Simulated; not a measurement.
# RhCl3: one candidate structure, part 3 of 3

Aim: relax RhCl3 from this start, structure reported for this formula (C2/m, No. 12), and see where it ends.

DFT PBE, scalar-relativistic, plane waves, PAW. The steps go on from the part before.

## 4. Full relaxation

File input.yaml:

```yaml
crystal:
  lattice:
    - [3.0410421566, -5.2660397775, 0.0]
    - [3.0410421566, 5.2660397775, 0.0]
    - [-1.9992316037, 0.0, 6.296593419]
  atoms:
    - { symbol: Rh, position: [0.8333360363, 0.1666639637, 0.0] }
    - { symbol: Rh, position: [0.1666639637, 0.8333360363, 0.0] }
    - { symbol: Cl, position: [0.2140907741, 0.2140907741, 0.2073671381] }
    - { symbol: Cl, position: [0.7859092259, 0.7859092259, 0.7926328619] }
    - { symbol: Cl, position: [0.0780562691, 0.4320075998, 0.7928210315] }
    - { symbol: Cl, position: [0.5679924002, 0.9219437309, 0.2071789685] }
    - { symbol: Cl, position: [0.9219437309, 0.5679924002, 0.2071789685] }
    - { symbol: Cl, position: [0.4320075998, 0.0780562691, 0.7928210315] }
basis:
  ecutwfc: 420
kpoints:
  mp_grid: { grid: [6, 6, 4] }
hamiltonian:
  xc: pbe
scf:
  occupations: { method: gaussian, width: 0.02 }
output:
  forces: true
  stress: true
  eigenvalues: true
relax:
  adjacent_minimum: "off"
  f_tol: 0.01
  max_steps: 80
  cell: { stress_tol: 0.05 }
```

The run is started by

```bash
$ dft run input.yaml --threads 4 --pin off --max-ram 10240MiB --backend cpu --events-out ev --progress --plain --runs-dir out
```

Log:

```text
Warning: RAYON_NUM_THREADS=4 ignored (pool sized by the plan → 4); use --threads N
Engine: dft, x86_64-unknown-linux-gnu
Pseudopotentials: kind: paw
Pseudopotential: Rh, paw, valence charge 17, recommended cutoff 420 eV (normal), Rh.paw
Pseudopotential: Cl, paw, valence charge 7, recommended cutoff 420 eV (normal), Cl.paw
Functional definition: PBE
  parameter kappa = 0.804
  parameter beta = 0.06672455060314922
  exchange = pbe_x(kappa = kappa, mu = beta*pi^2/3)
  correlation = pbe_c(beta = beta)
Crystal: 8 atoms, lattice volume = 201.670 Å³
Basis set: ecut = 420 eV, 3951 PW (Γ), exchange–correlation on 90×90×90 points (8 copies of the dense FFT grid, shifted against one another)
Bands: 46, of which v1, the nominal top of the filled ones, is band 38 counted from 1 (37 counted from 0)
Symmetry: 4 space group operations
Space group: C2/m (ITA 12), of the structure as read, at distance tolerance 5.9e-5 Å
k-points: 47 of 144
Non-local potential: Rh, projectors of the file, l = 0: 3, l = 1: 2, l = 2: 2, l = 3: 1
Non-local potential: Cl, projectors of the file, l = 0: 2, l = 1: 2, l = 2: 2
PAW form: soft (Blöchl's): semilocal exchange-correlation on the pseudo side does not see the compensation charge
PAW one-centre angular grid: Rh, 590 points (default); XC on 64 Gauss nodes
PAW one-centre angular grid: Cl, 110 points (default); XC on 64 Gauss nodes
Initial density: superposition of atomic densities (neutral atoms: chi_scale 0, normalization atom), corrected by the library's trained network
Initial wavefunctions: pseudopotential atomic-orbital guess
Functional: x = pbe(κ = 0.804, μ = 0.2195149727645171), c = pbe(β = 0.06672455060314922)
SCF iter   1: F=—  HF=-19287.915471 eV  |F-HF|=—  |Δ(HF+E_count)|=         —  Δρ=2.92e-3  dr2=1.98e-2  ethr=1.77e-3  ⟨swp⟩=8.8  Hψ=9240  notcnv=0
preconditioner: auto → Resta (q_TF=auto, 2.319 Å⁻¹)  ε∞=5.2  [insulator: Δε(μ)=1.480 eV  Ē_g=9.879 eV  σ=0.020 eV  W_gap=1.00  n_scr=38 (ndim 8)  ℏωp=20.3 eV  f_vac=0.198  D(μ)=0.00/eV (n_scr^D=0)  ε∞_Penn≈5.2]
SCF iter   2: F=—  HF=-19287.912435 eV  |F-HF|=—  |Δ(HF+E_count)|=   3.04e-3  Δρ=1.47e-3  dr2=3.38e-3  ethr=2.60e-5  ⟨swp⟩=2.1  Hψ=4089  notcnv=0  defer=188
SCF iter   3: F=—  HF=-19287.912285 eV  |F-HF|=—  |Δ(HF+E_count)|=   1.50e-4  Δρ=6.66e-4  dr2=6.26e-4  ethr=4.45e-6  ⟨swp⟩=2.7  Hψ=3356  notcnv=0  defer=188
SCF iter   4: F=—  HF=-19287.912505 eV  |F-HF|=—  |Δ(HF+E_count)|=   2.20e-4  Δρ=1.59e-4  dr2=6.45e-5  ethr=8.24e-7  ⟨swp⟩=2.0  Hψ=2960  notcnv=0  defer=188
SCF iter   5: F=—  HF=-19287.912641 eV  |F-HF|=—  |Δ(HF+E_count)|=   1.35e-4  Δρ=4.34e-5  dr2=7.80e-6  ethr=8.49e-8  ⟨swp⟩=2.0  Hψ=3026  notcnv=0  defer=188
SCF iter   6: F=—  HF=-19287.912647 eV  |F-HF|=—  |Δ(HF+E_count)|=   5.79e-6  Δρ=1.49e-5  dr2=7.11e-7  ethr=1.03e-8  ⟨swp⟩=2.0  Hψ=3107  notcnv=0  defer=188
SCF iter   7: F=-19287.912647 eV  HF=-19287.912647 eV  |F-HF|=2.86e-8  |Δ(HF+E_count)|=   4.29e-7  Δρ=4.97e-6  dr2=7.88e-8  ethr=1.32e-10  ⟨swp⟩=11.0  Hψ=9262  notcnv=0
SCF 1 converged in 7 iterations: F = -19287.912647 eV  dr2 = 7.88e-8
relax step   1: F+E_penalty+E_count = -19287.91264696 eV  Δ(F+E_penalty+E_count) = +0.000e0 eV  max|allowed force component| = 1.126e-2 eV/Å  Δτ_max = 0.0000 Å  P = +0.083 GPa  Ω = 201.670 Å³  (7 SCF iters, dr2 threshold 1.00e-7 eV, accepted)
Crystal: 8 atoms, lattice volume = 202.916 Å³
Basis set: ecut = 420 eV, 3963 PW (Γ), exchange–correlation on 90×90×90 points (8 copies of the dense FFT grid, shifted against one another)
Initial density: handed on by an earlier stage of this run
Initial wavefunctions: those handed on with the density
iter 1 solved again at ethr=1.27e-6 eV; its pass at ethr=3.10e-3 eV (dr2=9.68e-4 eV) is discarded
SCF iter   1: F=—  HF=-19287.913920 eV  |F-HF|=—  |Δ(HF+E_count)|=         —  Δρ=8.33e-4  dr2=5.46e-4  ethr=1.27e-6  ⟨swp⟩=3.0  Hψ=11161  notcnv=0
preconditioner: auto → Resta (q_TF=auto, 2.316 Å⁻¹)  ε∞=5.2  [insulator: Δε(μ)=1.488 eV  Ē_g=9.878 eV  σ=0.020 eV  W_gap=1.00  n_scr=42 (ndim 8)  ℏωp=20.2 eV  f_vac=0.200  D(μ)=0.00/eV (n_scr^D=0)  ε∞_Penn≈5.2]
SCF iter   2: F=—  HF=-19287.913930 eV  |F-HF|=—  |Δ(HF+E_count)|=   1.04e-5  Δρ=4.54e-4  dr2=1.43e-4  ethr=7.19e-7  ⟨swp⟩=2.0  Hψ=3045  notcnv=0
SCF iter   3: F=—  HF=-19287.914047 eV  |F-HF|=—  |Δ(HF+E_count)|=   1.17e-4  Δρ=1.78e-4  dr2=7.42e-5  ethr=1.88e-7  ⟨swp⟩=2.1  Hψ=3293  notcnv=0
SCF iter   4: F=—  HF=-19287.914042 eV  |F-HF|=—  |Δ(HF+E_count)|=   5.31e-6  Δρ=3.37e-5  dr2=3.83e-6  ethr=9.76e-8  ⟨swp⟩=2.0  Hψ=2441  notcnv=0
SCF iter   5: F=—  HF=-19287.914043 eV  |F-HF|=—  |Δ(HF+E_count)|=   9.12e-7  Δρ=1.38e-5  dr2=5.64e-7  ethr=5.05e-9  ⟨swp⟩=2.0  Hψ=3072  notcnv=0
SCF iter   6: F=-19287.914043 eV  HF=-19287.914043 eV  |F-HF|=2.90e-8  |Δ(HF+E_count)|=   3.94e-7  Δρ=2.97e-6  dr2=1.93e-8  ethr=1.93e-10  ⟨swp⟩=6.8  Hψ=8324  notcnv=0
SCF 2 converged in 6 iterations: F = -19287.914043 eV  dr2 = 1.93e-8
relax step   2: F+E_penalty+E_count = -19287.91404315 eV  Δ(F+E_penalty+E_count) = -1.396e-3 eV  max|allowed force component| = 1.840e-3 eV/Å  Δτ_max = 0.0072 Å  P = +0.052 GPa  Ω = 202.916 Å³  energy of the carried Pulay correction = -1.918e-4 eV  (6 SCF iters, dr2 threshold 1.47e-7 eV, accepted)
Crystal: 8 atoms, lattice volume = 208.963 Å³
Basis set: ecut = 420 eV, 4087 PW (Γ), exchange–correlation on 90×90×90 points (8 copies of the dense FFT grid, shifted against one another)
iter 1 solved again at ethr=2.29e-5 eV; its pass at ethr=3.10e-3 eV (dr2=1.74e-2 eV) is discarded
SCF iter   1: F=—  HF=-19287.917474 eV  |F-HF|=—  |Δ(HF+E_count)|=         —  Δρ=4.10e-3  dr2=1.64e-2  ethr=2.29e-5  ⟨swp⟩=2.7  Hψ=11814  notcnv=0
preconditioner: auto → Resta (q_TF=auto, 2.305 Å⁻¹)  ε∞=5.1  [insulator: Δε(μ)=1.511 eV  Ē_g=9.845 eV  σ=0.020 eV  W_gap=1.00  n_scr=42 (ndim 8)  ℏωp=19.9 eV  f_vac=0.224  D(μ)=0.00/eV (n_scr^D=0)  ε∞_Penn≈5.1]
SCF iter   2: F=—  HF=-19287.916461 eV  |F-HF|=—  |Δ(HF+E_count)|=   1.01e-3  Δρ=2.20e-3  dr2=4.04e-3  ethr=2.16e-5  ⟨swp⟩=2.7  Hψ=3379  notcnv=0
SCF iter   3: F=—  HF=-19287.916676 eV  |F-HF|=—  |Δ(HF+E_count)|=   2.15e-4  Δρ=9.03e-4  dr2=2.06e-3  ethr=5.32e-6  ⟨swp⟩=2.1  Hψ=3470  notcnv=0
SCF iter   4: F=—  HF=-19287.916496 eV  |F-HF|=—  |Δ(HF+E_count)|=   1.80e-4  Δρ=1.92e-4  dr2=1.39e-4  ethr=2.71e-6  ⟨swp⟩=2.0  Hψ=2441  notcnv=0
SCF iter   5: F=—  HF=-19287.916501 eV  |F-HF|=—  |Δ(HF+E_count)|=   5.14e-6  Δρ=7.74e-5  dr2=1.76e-5  ethr=1.83e-7  ⟨swp⟩=2.2  Hψ=3122  notcnv=0
SCF iter   6: F=—  HF=-19287.916631 eV  |F-HF|=—  |Δ(HF+E_count)|=   1.30e-4  Δρ=1.88e-5  dr2=8.49e-7  ethr=2.32e-8  ⟨swp⟩=2.0  Hψ=3082  notcnv=0
SCF iter   7: F=—  HF=-19287.916631 eV  |F-HF|=—  |Δ(HF+E_count)|=   5.96e-7  Δρ=6.18e-6  dr2=1.17e-7  ethr=1.12e-9  ⟨swp⟩=2.0  Hψ=3317  notcnv=0
SCF iter   8: F=-19287.916631 eV  HF=-19287.916631 eV  |F-HF|=3.78e-9  |Δ(HF+E_count)|=   1.41e-7  Δρ=2.21e-6  dr2=1.28e-8  ethr=7.83e-11  ⟨swp⟩=7.3  Hψ=8243  notcnv=0
SCF 3 converged in 8 iterations: F = -19287.916631 eV  dr2 = 1.28e-8
relax step   3: F+E_penalty+E_count = -19287.91663148 eV  Δ(F+E_penalty+E_count) = -2.588e-3 eV  max|allowed force component| = 1.735e-2 eV/Å  Δτ_max = 0.0403 Å  P = +0.057 GPa  Ω = 208.963 Å³  energy of the carried Pulay correction = -1.106e-3 eV  (8 SCF iters, dr2 threshold 5.95e-8 eV, accepted)
[... 12 lines left out ...]
relax step   4: F+E_penalty+E_count = -19287.91559213 eV  Δ(F+E_penalty+E_count) = +1.039e-3 eV  max|allowed force component| = 5.387e-2 eV/Å  Δτ_max = 0.0065 Å  P = -0.293 GPa  Ω = 210.542 Å³  energy of the carried Pulay correction = -1.341e-3 eV  (7 SCF iters, dr2 threshold 3.24e-8 eV, rejected (line search))
[... 14 lines left out ...]
relax step   5: F+E_penalty+E_count = -19287.91676535 eV  Δ(F+E_penalty+E_count) = -1.339e-4 eV  max|allowed force component| = 6.921e-3 eV/Å  Δτ_max = 0.0034 Å  P = +0.006 GPa  Ω = 209.571 Å³  energy of the carried Pulay correction = -1.197e-3 eV  (9 SCF iters, accepted)
[... 14 lines left out ...]
relax step   6: F+E_penalty+E_count = -19287.91670280 eV  Δ(F+E_penalty+E_count) = +6.255e-5 eV  max|allowed force component| = 3.726e-3 eV/Å  Δτ_max = 0.0091 Å  P = -0.009 GPa  Ω = 210.908 Å³  energy of the carried Pulay correction = -1.395e-3 eV  (9 SCF iters, accepted)
Basis set: ecut = 420 eV, 4133 PW (Γ), exchange–correlation on 90×90×96 points (8 copies of the dense FFT grid, shifted against one another)
Initial wavefunctions: pseudopotential atomic-orbital guess (no wavefunctions were taken with the density)
iter 1 solved again at ethr=4.91e-7 eV; its pass at ethr=3.10e-3 eV (dr2=3.73e-4 eV) is discarded
SCF iter   1: F=—  HF=-19287.902631 eV  |F-HF|=—  |Δ(HF+E_count)|=         —  Δρ=4.73e-4  dr2=1.99e-5  ethr=4.91e-7  ⟨swp⟩=3.0  Hψ=15042  notcnv=0
preconditioner: auto → Resta (q_TF=auto, 2.302 Å⁻¹)  ε∞=5.1  [insulator: Δε(μ)=1.521 eV  Ē_g=9.826 eV  σ=0.020 eV  W_gap=1.00  n_scr=42 (ndim 8)  ℏωp=19.8 eV  f_vac=0.228  D(μ)=0.00/eV (n_scr^D=0)  ε∞_Penn≈5.1]
SCF iter   2: F=—  HF=-19287.912802 eV  |F-HF|=—  |Δ(HF+E_count)|=   1.02e-2  Δρ=2.38e-4  dr2=3.11e-6  ethr=2.61e-8  ⟨swp⟩=3.0  Hψ=5324  notcnv=0
SCF iter   3: F=—  HF=-19287.917898 eV  |F-HF|=—  |Δ(HF+E_count)|=   5.10e-3  Δρ=6.15e-5  dr2=8.70e-7  ethr=4.10e-9  ⟨swp⟩=3.0  Hψ=5038  notcnv=0
SCF iter   4: F=—  HF=-19287.918317 eV  |F-HF|=—  |Δ(HF+E_count)|=   4.19e-4  Δρ=2.06e-5  dr2=6.75e-7  ethr=1.15e-9  ⟨swp⟩=2.0  Hψ=3559  notcnv=0
SCF iter   5: F=—  HF=-19287.918345 eV  |F-HF|=—  |Δ(HF+E_count)|=   2.79e-5  Δρ=4.14e-6  dr2=7.01e-8  ethr=8.88e-10  ⟨swp⟩=2.0  Hψ=3223  notcnv=0
SCF iter   6: F=—  HF=-19287.918346 eV  |F-HF|=—  |Δ(HF+E_count)|=   1.09e-6  Δρ=1.20e-6  dr2=1.22e-8  ethr=9.23e-11  ⟨swp⟩=2.0  Hψ=3267  notcnv=0
SCF iter   7: F=—  HF=-19287.918346 eV  |F-HF|=—  |Δ(HF+E_count)|=   5.74e-9  Δρ=3.00e-7  dr2=5.12e-10  ethr=1.61e-11  ⟨swp⟩=2.0  Hψ=3281  notcnv=0
SCF iter   8: F=-19287.918346 eV  HF=-19287.918346 eV  |F-HF|=7.28e-11  |Δ(HF+E_count)|=  5.64e-10  Δρ=1.02e-7  dr2=3.45e-11  ethr=1.00e-12  ⟨swp⟩=3.8  Hψ=9307  notcnv=0
SCF 7 converged in 8 iterations: F = -19287.918346 eV  dr2 = 3.45e-11
relax step   7: F+E_penalty+E_count = -19287.91834621 eV  Δ(F+E_penalty+E_count) = -1.643e-3 eV  max|allowed force component| = 3.820e-3 eV/Å  Δτ_max = 0.0000 Å  P = -0.003 GPa  Ω = 210.908 Å³  stress off target by 9.65e-3 GPa  SCF on the basis re-selected at this cell (its energy is not comparable with the rows above)  (8 SCF iters)
basis re-selected at this cell: Δ(F+E_penalty+E_count) = -1.643e-3 eV, ΔP = +0.005 GPa vs the last step (what re-selecting the basis moved, of the pressure what is left beyond the Pulay correction that the steps carried, after the strain that the cell walked since its last selection, with what the two solves' SCF thresholds leave and, on support functions, any second-order correction that the steps lacked; it is no measure of the basis error at this ecutwfc). The dense FFT grid was sized anew with the basis: this SCF ran on 45×45×48 points, the steps before it on 45×45×45, so part of this shift can come from that change (see relax.cell in the input reference). This SCF's stress stands 9.65e-3 GPa from its target on what of the cell is left free (relax.cell.stress_tol is 5.00e-2 GPa) and its largest allowed force component is 3.82e-3 eV/Å (relax.f_tol is 1.00e-2 eV/Å): within both
SCF converged after 8 iterations
Free energy (F): -19287.918346 eV
Harris-Foulkes:  -19287.918346 eV  (|F-HF|=7.28e-11)
Internal energy: -19287.918346 eV  (E = F + TS)
E sigma→0 (E₀):  -19287.918346 eV
Fermi energy:    4.164659 eV
--- Per-component energies (eV) ---
  E_band       = -917.723775
  E_kinetic    = 2107.412465
  E_local      = -10167.966621  (includes V_loc(G=0)·N_el)
  E_nonlocal   = 881.843317
  E_hartree    = 4033.719345
  E_xc         = -1081.434140
  E_vxc        = -1282.473708  (∫ρ·V_xc dr)
  E_paw        = -11129.866218  (= ΣΔE_a)
  E_vpaw       = -523.980004  (= ΣTr[D̂ρ^β])
  E_aug_tail   = 0.002277  (compensation charges beyond the density's cutoff)
  E_ewald      = -3931.628772
  E_smearing   = -0.000000  (= −TS)
  E_closure    = -0.000000  (closes the sum)
  Σ components = -19287.918346   (vs F -19287.918346, Δ=0.00e0)
--- Forces (eV/Å), atoms counted from 1 ---
  atom   1  Rh     0.00000000    -0.00239978     0.00000000
  atom   2  Rh     0.00000000     0.00239978     0.00000000
  atom   3  Cl    -0.00082313     0.00000000    -0.00076335
  atom   4  Cl     0.00082313     0.00000000     0.00076335
  atom   5  Cl    -0.00086470     0.00174458     0.00381972
  atom   6  Cl     0.00086470     0.00174458    -0.00381972
  atom   7  Cl     0.00086470    -0.00174458    -0.00381972
  atom   8  Cl    -0.00086470    -0.00174458     0.00381972
  max |Σ_I F_I| component: 1.73e-18 eV/Å
--- Stress (GPa, compression-positive) ---
       -0.003696       0.000000       0.008305
        0.000000      -0.008623       0.000000
        0.008305       0.000000       0.001946
  P = ⅓ Tr σ = -0.0035 GPa (-0.035 kbar)
--- Band table (eV; the first three rows and the last of 47) ---
  k-point 0: bands = ["-74.8275", "-74.8261", "-42.7398", "-42.7398", "-42.7227", "-42.7227", "-42.6946", "-42.6900", "-12.1677", "-11.2429", "-11.2023", "-11.2021", "-11.1882", "-11.1872", "-1.7977", "-1.6425", "-1.3737", "-1.3659", "-1.2524", "-1.2289", "-0.9725", "-0.9659", "-0.2467", "-0.1636", "-0.1579", "0.1452", "1.1399", "1.5160", "1.5244", "1.6500", "1.7562", "1.7572", "2.2410", "2.7157", "2.7454", "2.9191", "3.1385", "3.1531", "5.0445", "5.0801", "5.3786", "5.3933", "8.9202", "10.7162", "11.3464", "12.2237"]
  k-point 1: bands = ["-74.8275", "-74.8261", "-42.7398", "-42.7398", "-42.7227", "-42.7227", "-42.6946", "-42.6900", "-12.1571", "-11.2583", "-11.2023", "-11.2018", "-11.1880", "-11.1877", "-1.7973", "-1.5466", "-1.3686", "-1.3685", "-1.2402", "-1.2400", "-0.9701", "-0.9686", "-0.2696", "-0.1663", "-0.1404", "0.1503", "1.1015", "1.4390", "1.5225", "1.5368", "1.7514", "1.7526", "2.2411", "2.7310", "2.7311", "2.9859", "3.1444", "3.1445", "5.0636", "5.0645", "5.3918", "5.3921", "9.3945", "10.7334", "11.3322", "12.2502"]
  k-point 2: bands = ["-74.8275", "-74.8261", "-42.7398", "-42.7398", "-42.7227", "-42.7227", "-42.6946", "-42.6900", "-12.1460", "-11.2741", "-11.2025", "-11.2013", "-11.1882", "-11.1877", "-1.7962", "-1.4398", "-1.3715", "-1.3625", "-1.2517", "-1.2281", "-0.9758", "-0.9682", "-0.2492", "-0.1637", "-0.1626", "0.1461", "1.0163", "1.3136", "1.5230", "1.5292", "1.7463", "1.7496", "2.2411", "2.7173", "2.7475", "3.0359", "3.1348", "3.1494", "5.0492", "5.0843", "5.3897", "5.4040", "10.3864", "10.5339", "11.2510", "11.3849"]
  k-point 46: bands = ["-74.8271", "-74.8266", "-42.7410", "-42.7352", "-42.7273", "-42.7216", "-42.6931", "-42.6915", "-11.8050", "-11.5539", "-11.2860", "-11.2452", "-11.1869", "-11.1852", "-1.8897", "-1.6013", "-1.5678", "-1.4441", "-1.2208", "-1.0139", "-0.8356", "-0.2592", "-0.1977", "-0.1851", "0.0743", "0.1162", "0.8815", "1.0206", "1.2732", "1.3591", "1.7380", "1.7914", "2.2659", "2.6628", "2.7967", "3.0868", "3.2407", "3.3309", "4.9264", "5.1006", "5.2146", "5.2299", "10.9738", "11.0435", "11.1284", "11.6482"]
--- Relaxed structure (6 steps of the walk, 5 accepted, 1 SCFs on fresh bases) ---
  F+E_penalty+E_count = -19287.91834621 eV   max|allowed force component| = 3.820e-3 eV/Å   (the final SCF, on the basis selected at the relaxed cell)
  cell:  # Å, volume = 210.9078 Å³
    - [3.037713832071802, -5.26184010296787, 0.0107095979963562]
    - [3.037713832071802, 5.26184010296787, 0.0107095979963562]
    - [-1.974868878018167, 1.9694893919763796e-32, 6.590519556151386]
  atoms:
    - { symbol: Rh, position: [0.833311007419706, 0.166688992580294, 4.336808689942018e-19] }
    - { symbol: Rh, position: [0.166688992580294, 0.833311007419706, 4.336808689942018e-19] }
    - { symbol: Cl, position: [0.2096680284981895, 0.2096680284981895, 0.1984061807871678] }
    - { symbol: Cl, position: [0.7903319715018104, 0.7903319715018104, 0.8015938192128323] }
    - { symbol: Cl, position: [0.08222312732118364, 0.43628298583065056, 0.8015853130889344] }
    - { symbol: Cl, position: [0.5637170141693496, 0.9177768726788168, 0.19841468691106584] }
    - { symbol: Cl, position: [0.9177768726788168, 0.5637170141693496, 0.19841468691106584] }
    - { symbol: Cl, position: [0.43628298583065056, 0.08222312732118364, 0.8015853130889344] }
```

It took 25 s on 4 threads of Intel Xeon 6975P-C (Granite Rapids), shared host; peak memory 0.84 GiB.

Relaxation path:

```csv
step,E - E(step 1) (eV/cell),largest force component (eV/Å),pressure (GPa),volume (Å³)
1,0.0000,0.0113,0.08,201.67
2,-0.0014,0.0018,0.05,202.92
3,-0.0040,0.0174,0.06,208.96
4,-0.0029,0.0539,-0.29,210.54
5,-0.0041,0.0069,0.01,209.57
6,-0.0041,0.0037,-0.01,210.91
7,-0.0057,0.0038,0.00,210.91
```

Step 1 is the start. Step 7 repeats the geometry before it on a plane-wave basis chosen anew for that cell, so its energy need not be comparable with the rows above. Step 4 was tried and not accepted.

Lengths and angles in the start's conventional setting:

|  | before | after | change |
| --- | --- | --- | --- |
| a (Å) | 6.082 | 6.075 | -0.1 % |
| b (Å) | 10.532 | 10.524 | -0.1 % |
| c (Å) | 6.606 | 6.880 | +4.1 % |
| β (°) | 107.62 | 106.48 | -1.1 % |
| volume (Å³/atom) | 25.21 | 26.36 | +4.6 % |
| shortest distance (Å) | 2.360 | 2.361 | 0.0 % |
| space group (0.01 Å) | C2/m | C2/m | same |

Forces and stress were held to the start's 4 operations: a distortion of lower symmetry was not tested.

## 5. Variant: hubbard.sites [{species: Rh, l: d, u_eff: 5.0}], hubbard.double_counting fll, scf.algorithm density_mixing

File input.yaml:

```yaml
crystal:
  lattice:
    - [3.0377138321, -5.261840103, 0.010709598]
    - [3.0377138321, 5.261840103, 0.010709598]
    - [-1.974868878, 0.0, 6.5905195562]
  atoms:
    - { symbol: Rh, position: [0.8333110074, 0.1666889926, 0.0] }
    - { symbol: Rh, position: [0.1666889926, 0.8333110074, 0.0] }
    - { symbol: Cl, position: [0.2096680285, 0.2096680285, 0.1984061808] }
    - { symbol: Cl, position: [0.7903319715, 0.7903319715, 0.8015938192] }
    - { symbol: Cl, position: [0.0822231273, 0.4362829858, 0.8015853131] }
    - { symbol: Cl, position: [0.5637170142, 0.9177768727, 0.1984146869] }
    - { symbol: Cl, position: [0.9177768727, 0.5637170142, 0.1984146869] }
    - { symbol: Cl, position: [0.4362829858, 0.0822231273, 0.8015853131] }
basis:
  ecutwfc: 420
kpoints:
  mp_grid: { grid: [6, 6, 4] }
hamiltonian:
  xc: pbe
  hubbard: { sites: [{ species: Rh, l: d, u_eff: 5.0 }], double_counting: fll }
scf:
  occupations: { method: gaussian, width: 0.02 }
  algorithm: density_mixing
output:
  forces: true
  eigenvalues: true
  stress: true
```

The run is started by

```bash
$ dft run input.yaml --threads 4 --pin off --max-ram 10240MiB --backend cpu --events-out ev --progress --plain --runs-dir out
```

Log, shortened:

```text
Warning: RAYON_NUM_THREADS=4 ignored (pool sized by the plan → 4); use --threads N
Rh: projections on atomic orbitals take those of the free atom [Ar 3d10] 4s2 4p6 4d8 5s1, of charge +0.00 (hamiltonian.pseudopotentials.projection_atoms); the dataset's partial waves leave at most 8.9e-6 of an orbital's norm unspanned inside its sphere
[...]
  atom   5  Cl     0.03840927    -0.06567853    -0.14325845
  atom   6  Cl    -0.03840927    -0.06567853     0.14325845
  atom   7  Cl    -0.03840927     0.06567853     0.14325845
  atom   8  Cl     0.03840927     0.06567853    -0.14325845
[...]
--- Stress (GPa, compression-positive) ---
        0.536104       0.000000       0.006427
        0.000000       0.531424      -0.000000
        0.006427      -0.000000       0.884847
  P = ⅓ Tr σ = 0.6508 GPa (6.508 kbar)
--- Band table (eV; the first three rows and the last of 47) ---
[...]
Occupation matrices written to <dir>
```

Wall time 4.7 s (4 threads of Intel Xeon 6975P-C (Granite Rapids), shared host); peak memory 0.98 GiB.

| run | ending | energy change | pressure (GPa) | gap (eV) | force (eV/Å) | cycles | time |
| --- | --- | --- | --- | --- | --- | --- | --- |
| step 4 | converged | 0 | 0.0 | 1.52 | 0.00 | - | 25 s |
| variant | converged | +667.7 meV/atom (U changed: no physical gain or loss) | 0.7 | 2.49 | 0.17 | 9 | 4.7 s |

Changing the Hubbard U and solver moves the energy by +667.7 meV/atom, and the pressure goes from 0.0 to 0.7 GPa, the gap on the mesh goes from 1.52 to 2.49 eV and the largest force goes from 0.00 to 0.17 eV/Å. The U term adds an energy of its own, so the shift says nothing about which run is better. U shifts the shell's levels, filled ones down and empty ones up, which widens the gap here.

## 6. Results

What follows sums up all 3 parts. Changes of volume or cell count from the first structure of part 1.

Formation energies count from the elements, computed with the same settings in runs not shown here.

| quantity | value |
| --- | --- |
| cell (conventional) | a = 6.075 Å, b = 10.524 Å, c = 6.880 Å, α = 90.00°, β = 106.48°, γ = 90.00° |
| space group | C2/m (No. 12) |
| volume | 26.36 Å³/atom |
| gap on the mesh | 1.52 eV |
| formation energy from the elements | -0.684 eV/atom |

What this shows: The space group stayed C2/m, and from the first guess the volume went from 21.81 to 26.36 Å³/atom. With -0.68 eV/atom it lies under the elements, which doesn't yet make it stable against other compounds of them. Layers here are held mostly by dispersion, which this level lacks, so their spacing and the stiffness across them are unreliable there.
